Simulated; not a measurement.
# Y3Sn (Fm-3m): scan of the energy under strain

What does a strain cost in Y3Sn (Fm-3m)? Aim: a scan of the energy under strain, for Y3Sn (Fm-3m), run from a script.

All numbers are computed with an electronic-structure code through its Python package. Level of theory: DFT r2SCAN, plane waves, PAW.

**1. The structure**

It takes space group Fm-3m (No. 225, cubic). Conventional cell: a = 7.692 Å, b = 7.692 Å, c = 7.692 Å, α = 90.00°, β = 90.00°, γ = 90.00°. Y (site symmetry m-3m) is surrounded by 8 Y at 3.33 Å. Y (site symmetry -43m) has 4 Y at 3.33 Å and 4 Sn at 3.33 Å as nearest neighbours. Sn (site symmetry m-3m) is surrounded by 8 Y at 3.33 Å.

No structure file is read: the coordinates are typed or built in the script.

**2. Script**

strain_y3sn.py

```python
"""A rhombohedral strain scan of Y3Sn."""

import dft as az
import numpy as np
from tabulate import tabulate

vectors0 = np.array([
    [0.0, 3.846059, 3.846059],
    [3.846059, 0.0, 3.846059],
    [3.846059, 3.846059, 0.0],
])
sites = [
    ("Y", (0.0, 0.0, 0.0)),
    ("Y", (0.25, 0.25, 0.25)),
    ("Y", (0.75, 0.75, 0.75)),
    ("Sn", (0.5, 0.5, 0.5)),
]


def build(cell):
    crystal = az.Crystal(lattice=az.Lattice.of(cell))
    for symbol, position in sites:
        crystal = crystal.atom(symbol, position)
    return crystal


def main() -> None:
    # clamped ions: the fractional positions stay as typed
    values = np.linspace(-0.05, 0.05, 7)
    energies = []
    for d in values:
        strain = d / 2 * (np.ones((3, 3)) - np.eye(3))
        cell = vectors0 @ (np.eye(3) + strain)
        calculation = (
            build(cell).calculation()
            .functional("r2scan")
            .occupations(az.OccupationsMethod.METHFESSEL_PAXTON, width=0.15)
            .basis(520)
            .kpoints(8, 8, 8)
        )
        r = calculation.run().report
        energies.append(r["free_energy_ev"] / len(sites))
        print(f"d = {d:+.4f}  F = {energies[-1]:.5f} eV/atom")
    energies = np.array(energies)

    print(tabulate(zip(values, 1000 * (energies - energies.min())), headers=["strain", "dE (meV/atom)"], floatfmt=".3f"))
    curvature = 2 * np.polyfit(values, energies, 3)[1]
    volume = abs(np.linalg.det(vectors0)) / len(sites)
    print(f"d2E/dd2 over the volume: {curvature / volume * 160.21766:.1f} GPa")


if __name__ == "__main__":
    main()
```

**3. The run**

The run is started by

```bash
> python strain_y3sn.py
```

Standard output:

```text
d = -0.0500  F = -4404.66357 eV/atom
d = -0.0333  F = -4404.67933 eV/atom
d = -0.0167  F = -4404.68801 eV/atom
d = +0.0000  F = -4404.69067 eV/atom
d = +0.0167  F = -4404.68836 eV/atom
d = +0.0333  F = -4404.68218 eV/atom
d = +0.0500  F = -4404.67353 eV/atom
  strain    dE (meV/atom)
--------  ---------------
  -0.050           27.097
  -0.033           11.337
  -0.017            2.659
   0.000            0.000
   0.017            2.312
   0.033            8.487
   0.050           17.141
d2E/dd2 over the volume: 99.6 GPa
```

Wall time 1.8 min (1 thread of Arm Neoverse V2, shared host); peak memory 0.86 GiB.

**4. The runs side by side**

One row for each of the 7 runs:

| run | strain | energy from run 4 (meV/atom) | SCF cycles | CPU time (s) |
| --- | --- | --- | --- | --- |
| 1 | -0.050 | 27.10 | 8 | 18 |
| 2 | -0.033 | 11.34 | 8 | 18 |
| 3 | -0.017 | 2.66 | 8 | 15 |
| 4 | 0.000 | 0.00 | 8 | 7.6 |
| 5 | 0.017 | 2.31 | 8 | 16 |
| 6 | 0.033 | 8.49 | 8 | 16 |
| 7 | 0.050 | 17.14 | 8 | 16 |

Energies are free energies F = E - TS of the smeared occupations. 

**5. Outcome**

```
                  quantity           value
curvature under the strain        99.6 GPa
             runs compared               7
           range of energy  27.10 meV/atom
      lowest point, strain           0.000
```

**Reading.** Against the unstrained cell the energy per atom changes by +27.10 meV at one end of the scan and +17.14 meV at the other, and its second derivative over the volume is 99.6 GPa. Caveats:
- The curvature belongs to this strain pattern and to the cell's stress; it equals a single elastic constant only for simple patterns.
- In a metal a curvature from energy changes of a few meV or less hangs on mesh and smearing, in size and even in sign.
- This cell is a computed structure, which may not be the phase found in nature.
- The ions keep their fractional positions (clamped ions).
